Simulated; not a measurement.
# YH3O3: further runs on the relaxed cell, part 2 of 4

This session takes YH3O3 and sets out to locate the band edges and the effective masses, compute the optical spectrum and repeat the electronic structure at other levels of theory.

DFT PBE, scalar-relativistic, plane waves, PAW. Earlier steps stand in the parts before. Steps at another level of theory say so in their titles or inputs.

## (4) Dielectric function, independent particles

Contents of input.yaml:

```yaml
crystal:
  lattice:
    - [6.3704456971, 0.0, 0.0]
    - [-3.1852228485, 5.5169678071, 0.0]
    - [0.0, 0.0, 3.5387502627]
  atoms:
    - { symbol: "Y", position: [0.3333333333, 0.6666666667, 0.25] }
    - { symbol: "Y", position: [0.6666666667, 0.3333333333, 0.75] }
    - { symbol: H, position: [0.2803829542, 0.1399367939, 0.25] }
    - { symbol: H, position: [0.1404461602, 0.2803829542, 0.75] }
    - { symbol: H, position: [0.8600632061, 0.1404461602, 0.25] }
    - { symbol: H, position: [0.7196170458, 0.8600632061, 0.75] }
    - { symbol: H, position: [0.8595538398, 0.7196170458, 0.25] }
    - { symbol: H, position: [0.1399367939, 0.8595538398, 0.75] }
    - { symbol: O, position: [0.3984067104, 0.3120217424, 0.25] }
    - { symbol: O, position: [0.0863849681, 0.3984067104, 0.75] }
    - { symbol: O, position: [0.6879782576, 0.0863849681, 0.25] }
    - { symbol: O, position: [0.6015932896, 0.6879782576, 0.75] }
    - { symbol: O, position: [0.9136150319, 0.6015932896, 0.25] }
    - { symbol: O, position: [0.3120217424, 0.9136150319, 0.75] }
basis:
  ecutwfc: 420
kpoints:
  mp_grid: { grid: [6, 6, 6] }
hamiltonian:
  xc: pbe
scf:
  occupations: { method: gaussian, width: 0.02 }
  n_extra_bands: 56
output:
  forces: false
  stress: false
  eigenvalues: true
  optics: { e_range: [0, 14], sigma: 0.1, nscf_kmesh: { grid: [9, 9, 9] } }
checkpoint:
  read: start.run
  write: ck
  compress: false
  write_wavefunctions: false
  write_every: 100000
```

Run with:

```bash
dft run input.yaml --threads 4 --pin off --max-ram 10240MiB --backend cpu --events-out ev --progress --plain --runs-dir out
```

Output:

```text
Warning: checkpoint.read: basis.xc_grid differs: saved 2, current 1 (points along each axis for each point of the dense box; where the key is left out runs that use forces, runs that use the stress, dielectric runs by a finite field, finite-displacement phonons, runs of phonons.displacement_patterns under a GGA or a meta-GGA, phonons by method: dfpt, dielectric runs by the response, runs on support functions, runs on PAW files under a meta-GGA or a hybrid on one, runs at kind: all_electron or under a hybrid on a GGA, runs under a text's formulas of a gradient, and runs on PAW files that evaluate rPW86 or Becke's exchange or LYP's correlation can take a finer level, which can go by the root key accuracy; a number is taken as typed: the saved number, typed, holds this deck to the state's level, where the deck is accepted there); the SCF iterates at this deck's level from the saved density; a trajectory continued from that state goes on on another energy surface; basis.xc_grid: 2, typed and accepted, keeps it on the saved one
Warning: RAYON_NUM_THREADS=4 ignored (pool sized by the plan → 4); use --threads N
scf.n_extra_bands = 56 over 32 filled bands (N_el = 64.0): the run solves 88 bands
Engine: dft, x86_64-unknown-linux-gnu
Pseudopotentials: kind: paw
Pseudopotential: Y, paw, valence charge 11, recommended cutoff 420 eV (normal), Y.paw
Pseudopotential: H, paw, valence charge 1, recommended cutoff 420 eV (normal), H.paw
Pseudopotential: O, paw, valence charge 6, recommended cutoff 420 eV (normal), O.paw
Functional definition: PBE
  parameter kappa = 0.804
  parameter beta = 0.06672455060314922
  exchange = pbe_x(kappa = kappa, mu = beta*pi^2/3)
  correlation = pbe_c(beta = beta)
Crystal: 14 atoms, lattice volume = 124.371 Å³
Basis set: ecut = 420 eV, 2423 PW (Γ)
Bands: 88, of which v1, the nominal top of the filled ones, is band 32 counted from 1 (31 counted from 0)
Symmetry: 12 space group operations
Space group: P63/m (ITA 176), of the structure as read, at distance tolerance 5.0e-5 Å
k-points: 32 of 216
Non-local potential: Y, projectors of the file, l = 0: 3, l = 1: 2, l = 2: 2, l = 3: 1
Non-local potential: H, projectors of the file, l = 0: 2, l = 1: 1
Non-local potential: O, projectors of the file, l = 0: 2, l = 1: 2, l = 2: 1
PAW form: soft (Blöchl's): semilocal exchange-correlation on the pseudo side does not see the compensation charge
PAW one-centre angular grid: Y, 590 points (default); XC on 64 Gauss nodes
PAW one-centre angular grid: H, 110 points (default); XC on 64 Gauss nodes
PAW one-centre angular grid: O, 110 points (default); XC on 64 Gauss nodes
Initial density: read from a saved state, or passed on in memory by an earlier SCF of this step, an earlier step, the calling program or the single point that the run made first
Initial wavefunctions: pseudopotential atomic-orbital guess
Functional: x = pbe(κ = 0.804, μ = 0.2195149727645171), c = pbe(β = 0.06672455060314922)
iter 1 solved again at ethr=2.35e-8 eV; its pass at ethr=3.10e-3 eV (dr2=1.50e-5 eV) is discarded
SCF iter   1: F=—  HF=-11209.517494 eV  |F-HF|=—  |Δ(HF+E_count)|=         —  Δρ=3.74e-6  dr2=8.99e-9  ethr=2.35e-8  ⟨swp⟩=8.3  Hψ=22245  notcnv=0  defer=2
preconditioner: auto → Resta (q_TF=auto, 2.442 Å⁻¹)  ε∞=1.9  [insulator: Δε(μ)=3.811 eV  Ē_g=26.834 eV  σ=0.020 eV  W_gap=1.00  n_scr=32 (ndim 8)  ℏωp=25.8 eV  f_vac=0.046  D(μ)=0.00/eV (n_scr^D=0)  ε∞_Penn≈1.9]
SCF iter   2: F=—  HF=-11209.517491 eV  |F-HF|=—  |Δ(HF+E_count)|=   2.93e-6  Δρ=2.16e-6  dr2=3.22e-9  ethr=1.40e-11  ⟨swp⟩=2.4  Hψ=4081  notcnv=0  defer=2
SCF iter   3: F=—  HF=-11209.517491 eV  |F-HF|=—  |Δ(HF+E_count)|=   9.04e-9  Δρ=1.92e-7  dr2=2.55e-11  ethr=5.04e-12  ⟨swp⟩=2.0  Hψ=3170  notcnv=0  defer=2
SCF iter   4: F=—  HF=-11209.517491 eV  |F-HF|=—  |Δ(HF+E_count)|=  2.55e-11  Δρ=1.22e-7  dr2=1.45e-11  ethr=1.00e-12  ⟨swp⟩=6.2  Hψ=8296  notcnv=0
SCF iter   5: F=-11209.517491 eV  HF=-11209.517491 eV  |F-HF|=3.64e-12  |Δ(HF+E_count)|=    0.00e0  Δρ=3.69e-8  dr2=9.93e-13  ethr=1.00e-12  ⟨swp⟩=2.0  Hψ=3832  notcnv=0
SCF 1 converged in 5 iterations: F = -11209.517491 eV  dr2 = 9.93e-13
NSCF: frozen V_eff on 75 k-points
Optics k sum: 0 of 75 k-points
[...]
NSCF: frozen V_eff on 1 k-points
NSCF: frozen V_eff on 1 k-points
NSCF: frozen V_eff on 1 k-points
NSCF: frozen V_eff on 1 k-points
SCF converged after 5 iterations
Free energy (F): -11209.517491 eV
Harris-Foulkes:  -11209.517491 eV  (|F-HF|=3.64e-12)
Internal energy: -11209.517491 eV  (E = F + TS)
E sigma→0 (E₀):  -11209.517491 eV
Fermi energy:    7.540855 eV
--- Per-component energies (eV) ---
  E_band       = -349.892079
  E_kinetic    = 1749.946753
  E_local      = -3748.073885  (includes V_loc(G=0)·N_el)
  E_nonlocal   = 397.058021
  E_hartree    = 1307.434595
  E_xc         = -846.822524
  E_vxc        = -1037.175102  (∫ρ·V_xc dr)
  E_paw        = -6603.945775  (= ΣΔE_a)
  E_vpaw       = -326.524402  (= ΣTr[D̂ρ^β])
  E_aug_tail   = 0.007389  (compensation charges beyond the density's cutoff)
  E_ewald      = -3465.122065
  E_smearing   = -0.000000  (= −TS)
  E_closure    = 0.000000  (closes the sum)
  Σ components = -11209.517491   (vs F -11209.517491, Δ=0.00e0)
--- Band table (eV; the first three rows and the last of 32) ---
  k-point 0: bands = ["-34.3393", "-34.3202", "-14.8423", "-14.8423", "-14.5286", "-14.5286", "-14.1649", "-14.1165", "-12.8485", "-11.7987", "-11.7987", "-11.6578", "-11.3068", "-11.3068", "-0.4238", "0.0302", "0.0302", "1.0883", "1.0883", "1.3455", "2.4495", "3.4256", "3.7237", "3.7621", "3.7621", "4.1842", "4.1842", "4.3580", "4.3580", "4.9147", "4.9147", "5.6353", "9.4464", "11.1214", "11.6697", "11.6697", "12.2617", "12.2617", "12.8439", "13.7927", "13.7927", "14.1091", "14.1091", "15.1344", "15.1344", "15.6394", "15.6823", "17.2981", "17.2981", "19.3163", "19.6110", "20.5327", "20.5327", "20.9569", "20.9569", "22.4050", "23.4333", "23.4333", "23.5328", "23.7585", "23.7585", "23.8915", "24.1648", "24.1648", "24.7999", "24.7999", "25.4142", "25.4696", "25.6623", "28.4475", "28.4475", "28.6961", "30.1219", "30.1219", "31.2683", "31.2683", "32.0263", "32.5234", "32.5930", "32.5930", "33.0612", "33.1781", "33.1781", "33.4519", "33.4519", "33.7409", "33.8626", "33.9774"]
  k-point 1: bands = ["-34.3301", "-34.3134", "-14.7624", "-14.7624", "-14.4769", "-14.4769", "-14.4515", "-14.4209", "-12.4797", "-11.8493", "-11.8493", "-11.5020", "-11.4131", "-11.4131", "-0.2229", "0.0798", "0.0798", "0.8626", "0.8626", "1.3100", "2.5479", "3.5337", "3.7106", "3.8455", "3.8455", "3.9155", "3.9155", "4.4886", "4.4886", "4.9141", "4.9141", "5.1176", "9.9782", "11.3789", "11.7001", "11.7001", "12.4961", "12.4961", "13.0206", "13.7983", "13.7983", "13.9171", "13.9171", "15.5781", "15.6005", "15.6005", "16.1076", "17.3457", "17.3457", "18.1909", "20.0316", "20.0316", "20.2123", "20.8780", "20.8780", "21.9048", "22.9043", "22.9043", "23.7708", "23.7708", "23.7835", "24.8740", "24.9600", "25.3827", "25.5114", "25.5662", "25.5662", "25.6631", "25.6631", "28.2415", "28.4114", "28.4114", "29.2587", "29.2587", "29.9568", "30.6003", "31.3498", "31.9310", "31.9310", "32.0549", "32.0549", "32.9548", "32.9548", "33.5479", "33.9409", "33.9409", "35.0613", "35.2555"]
  k-point 2: bands = ["-34.3105", "-34.3009", "-14.8957", "-14.8510", "-14.5697", "-14.5697", "-14.3848", "-14.3848", "-11.9335", "-11.9335", "-11.9004", "-11.6657", "-11.6657", "-11.3411", "0.1878", "0.1878", "0.2585", "0.5126", "0.5126", "1.1443", "2.7111", "3.5426", "3.6713", "3.6713", "3.8084", "3.8084", "3.9009", "4.3890", "4.5502", "4.5502", "4.8597", "4.8597", "10.9678", "11.8624", "11.9793", "11.9793", "12.9155", "12.9155", "13.5047", "13.7458", "13.7458", "13.9313", "13.9313", "14.7211", "16.0957", "16.0957", "16.9530", "16.9530", "17.2889", "18.6630", "19.9810", "19.9810", "20.2143", "20.6452", "20.7558", "20.7558", "22.5293", "23.1305", "23.1305", "23.1430", "24.2104", "24.2104", "24.9186", "25.2907", "25.7421", "25.7421", "26.0141", "26.4004", "26.4004", "27.8945", "28.7492", "28.7492", "29.0739", "29.0739", "29.3059", "30.2579", "30.3971", "32.3543", "32.3543", "32.5156", "32.5156", "33.4605", "33.5698", "33.5698", "34.4722", "34.9227", "34.9227", "35.4619"]
  k-point 31: bands = ["-34.2976", "-34.2976", "-15.1033", "-15.1033", "-14.4143", "-14.4143", "-14.3243", "-14.3243", "-11.9877", "-11.9877", "-11.9140", "-11.9140", "-11.3373", "-11.3373", "0.0661", "0.0661", "0.1073", "0.1073", "1.0157", "1.0157", "3.1981", "3.1981", "3.2072", "3.2072", "3.9917", "3.9917", "4.3395", "4.3395", "4.5077", "4.5077", "4.9467", "4.9467", "11.7505", "11.7505", "13.1287", "13.1287", "13.2008", "13.2008", "13.3572", "13.3572", "13.8698", "13.8698", "14.2934", "14.2934", "15.1240", "15.1240", "16.0658", "16.0658", "19.3820", "19.3820", "20.0565", "20.0565", "20.3132", "20.3132", "21.4168", "21.4168", "22.4823", "22.4823", "22.8662", "22.8662", "22.9863", "22.9863", "23.2518", "23.2518", "25.3218", "25.3218", "27.1952", "27.1952", "28.9136", "28.9136", "29.7525", "29.7525", "29.9823", "29.9823", "30.5792", "30.5792", "30.8031", "30.8031", "32.5889", "32.5889", "32.6695", "32.6695", "33.1854", "33.1854", "35.1417", "35.1417", "35.3217", "35.3217"]
```

Run time: 97 s. Hardware: 4 threads of Intel Xeon 6975P-C (Granite Rapids), shared host; peak memory 2.7 GiB.

The spectrum is a sum over interband transitions of independent particles, without local fields or excitons. From optics.tsv, light polarised along z:

```tsv
E (eV)	n	κ	reflectivity	α (10⁵ cm⁻¹)
0.6	1.88	0.00	0.09	0.00
1.2	1.89	0.00	0.10	0.00
1.8	1.91	0.00	0.10	0.00
2.4	1.94	0.00	0.10	0.00
3.0	1.98	0.00	0.11	0.00
3.6	2.06	0.00	0.12	0.00
4.2	2.13	0.14	0.13	0.58
4.8	2.10	0.20	0.13	0.98
5.4	2.13	0.25	0.14	1.38
6.0	2.22	0.12	0.14	0.72
6.6	2.47	0.35	0.19	2.33
7.2	2.39	0.59	0.19	4.28
7.8	2.72	0.81	0.25	6.42
8.4	2.68	1.36	0.30	11.55
9.0	2.49	1.45	0.30	13.21
9.6	1.44	1.99	0.42	19.35
10.2	0.84	1.71	0.47	17.69
10.8	0.60	0.90	0.29	9.90
11.4	0.86	0.56	0.09	6.45
12.0	1.05	0.83	0.14	10.04
```

(Continued in part 3 of 4.)
